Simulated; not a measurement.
# AlGa3N4: the cost of one run

Computed with an electronic-structure code (DFT PBE, scalar-relativistic, plane waves, PAW, unless a step's input says otherwise).

1 further run of the same task is left out (it didn't finish). Runs told in other sessions of the task aren't counted.

**1. The system as given**

It takes space group P-43m (No. 215, cubic). Conventional cell: a = 4.511 Å, b = 4.511 Å, c = 4.511 Å, α = 90.00°, β = 90.00°, γ = 90.00°. Al (site symmetry -43m) is surrounded by 4 N at 1.91 Å. Ga (site symmetry -42m) has 4 N at 1.97 Å in its first shell of neighbours. Around N (site symmetry 3m) lie 1 Al at 1.91 Å and 3 Ga at 1.97 Å.

Coordinates:

```cif
data_structure
_symmetry_space_group_name_H-M 'P-43m'
_symmetry_Int_Tables_number 215
_cell_length_a 4.5114
_cell_length_b 4.5114
_cell_length_c 4.5114
_cell_angle_alpha 90.000
_cell_angle_beta 90.000
_cell_angle_gamma 90.000
_cell_volume 91.82
loop_
_atom_site_label
_atom_site_type_symbol
_atom_site_symmetry_multiplicity
_atom_site_Wyckoff_symbol
_atom_site_fract_x
_atom_site_fract_y
_atom_site_fract_z
_atom_site_occupancy
Al1 Al 1 a 0.00000 0.00000 0.00000 1
Ga1 Ga 3 c 0.50000 0.50000 0.00000 1
N1 N 4 e 0.75578 0.75578 0.24422 1
```

It goes back to an entry of the Materials Project, which need not be the stable form.

This cell was relaxed beforehand with the same method: volume 11.48 Å³/atom, gap on the mesh 2.15 eV.

**2. Plan of the line**

The energy is mapped over two homogeneous strains (x along [1 0 0], y along [0 1 0], z along [0 0 1] of the conventional cell).

- engineering shear strain xy: 7 values from −22.0 to 22.0 %
- normal strain along z: 7 values from −15 to 15 %

Nothing else is relaxed (fractional coordinates fixed). Energies count from the relaxed crystal. Points are written as (first, second).

**3. Grid point (−22.0 %, −15 %)**

input.yaml reads:

```yaml
crystal:
  lattice:
    - [4.5114408776, -0.4962584965, 0.0]
    - [-0.4962584965, 4.5114408776, 0.0]
    - [0.0, 0.0, 3.834724746]
  atoms:
    - { symbol: Al, position: [0.0, 0.0, 0.0] }
    - { symbol: Ga, position: [0.5, 0.5, 0.0] }
    - { symbol: Ga, position: [0.5, 0.0, 0.5] }
    - { symbol: Ga, position: [0.0, 0.5, 0.5] }
    - { symbol: "N", position: [0.755779768, 0.755779768, 0.244220232] }
    - { symbol: "N", position: [0.755779768, 0.244220232, 0.755779768] }
    - { symbol: "N", position: [0.244220232, 0.755779768, 0.755779768] }
    - { symbol: "N", position: [0.244220232, 0.244220232, 0.244220232] }
basis:
  ecutwfc: 520.0
kpoints:
  mp_grid: { grid: [6, 6, 6] }
hamiltonian:
  xc: pbe
  pseudopotentials: { kind: paw, paw: { folder: soft_1 } }
scf:
  occupations: { method: gaussian, width: 0.05 }
output:
  forces: true
  stress: true
  eigenvalues: true
```

Command:

```console
> dft run input.yaml --threads 2 --pin off --max-ram 4096MiB --backend cpu --events-out ev --progress --plain --runs-dir out
```

What time and memory should one allow on 2 threads of Arm Neoverse N1, shared host?

About 24 s, with a peak of 0.42 GiB.
